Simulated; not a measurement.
# Ba2N: from the listed structure to its properties

Aim: for Ba2N, relax cell and atoms, see whether it has a gap, which orbitals make up the states near it and how charge is shared and compare with the cell as listed.

Computed with an electronic-structure code (DFT PBE+D3(BJ), scalar-relativistic, plane waves, PAW, unless a step's input says otherwise).

## (1) The system as given

The structure is trigonal, space group R-3m (No. 166). The conventional cell has a = 4.029 Å, b = 4.029 Å, c = 22.425 Å, α = 90.00°, β = 90.00°, γ = 120.00°. Ba (site symmetry 3m) is surrounded by 3 N at 2.77 Å. N (site symmetry -3m) has 6 Ba at 2.77 Å as nearest neighbours.

Structure file:

```cif
data_structure
_symmetry_space_group_name_H-M 'P 1'
_symmetry_Int_Tables_number 1
_cell_length_a 7.8286
_cell_length_b 7.8286
_cell_length_c 7.8286
_cell_angle_alpha 29.823
_cell_angle_beta 29.823
_cell_angle_gamma 29.823
_cell_volume 105.08
loop_
_atom_site_label
_atom_site_type_symbol
_atom_site_fract_x
_atom_site_fract_y
_atom_site_fract_z
_atom_site_occupancy
Ba1 Ba 0.26647 0.26647 0.26647 1
Ba2 Ba 0.73353 0.73353 0.73353 1
N1 N 0.00000 0.00000 0.00000 1
```

Source of the structure: the Crystallography Open Database.

## (2) Probe: one point at the start

input.yaml reads:

```yaml
crystal:
  lattice:
    - [2.0145, 1.1630721173, 7.475]
    - [-2.0145, 1.1630721173, 7.475]
    - [0.0, -2.3261442346, 7.475]
  atoms:
    - { symbol: Ba, position: [0.26647, 0.26647, 0.26647] }
    - { symbol: Ba, position: [0.73353, 0.73353, 0.73353] }
    - { symbol: "N", position: [0.0, 0.0, 0.0] }
basis:
  ecutwfc: 420
kpoints:
  mp_grid: { grid: [6, 6, 6] }
hamiltonian:
  xc: pbe
  dispersion: d3bj
scf:
  occupations: { method: gaussian, width: 0.1 }
output:
  forces: true
  stress: true
  eigenvalues: true
```

The run is started by

```console
dft run input.yaml --threads 1 --pin off --max-ram 2560MiB --backend cpu --events-out ev --progress --plain --runs-dir out
```

The program printed (excerpt; [...] marks lines left out):

```text
[...]
SCF converged after 8 iterations
Free energy (F): -12285.056372 eV
[...]
E sigma→0 (E₀):  -12285.052563 eV
Entropy (-TS):   -0.007618 eV (-2.539 meV/atom)
Fermi energy:    7.808390 eV
[...]
--- Forces (eV/Å), atoms counted from 1 ---
  atom   1  Ba     0.00000000     0.00000000     0.11641641
  atom   2  Ba    -0.00000000    -0.00000000    -0.11641641
  atom   3  N     -0.00000000     0.00000000     0.00000000
[...]
--- Stress (GPa, compression-positive) ---
       -1.072521       0.000000      -0.000000
        0.000000      -1.072521       0.000000
       -0.000000       0.000000      -0.767629
  P = ⅓ Tr σ = -0.9709 GPa (-9.709 kbar)
--- Band table (eV; the first three rows and the last of 32) ---
  k-point 0: bands = ["-20.3430", "-20.1855", "-6.7363", "-5.1598", "-5.1598", "-5.0853", "-5.0493", "-5.0493", "-3.3341", "5.0913", "5.8969", "5.8969", "6.3279", "9.5480", "9.7784", "10.2763", "10.2763"]
[...]
```

It took 3.9 s on 1 thread of Intel Xeon Platinum 8375C at 2.90GHz (Ice Lake), shared host; peak memory 0.42 GiB.

From the probe: pressure -1.0 GPa, largest force 0.12 eV/Å, gap on this mesh none (metal). The gap decides the next run's mesh: 12×12×12 points.

(Part 1 of 3 ends here.)
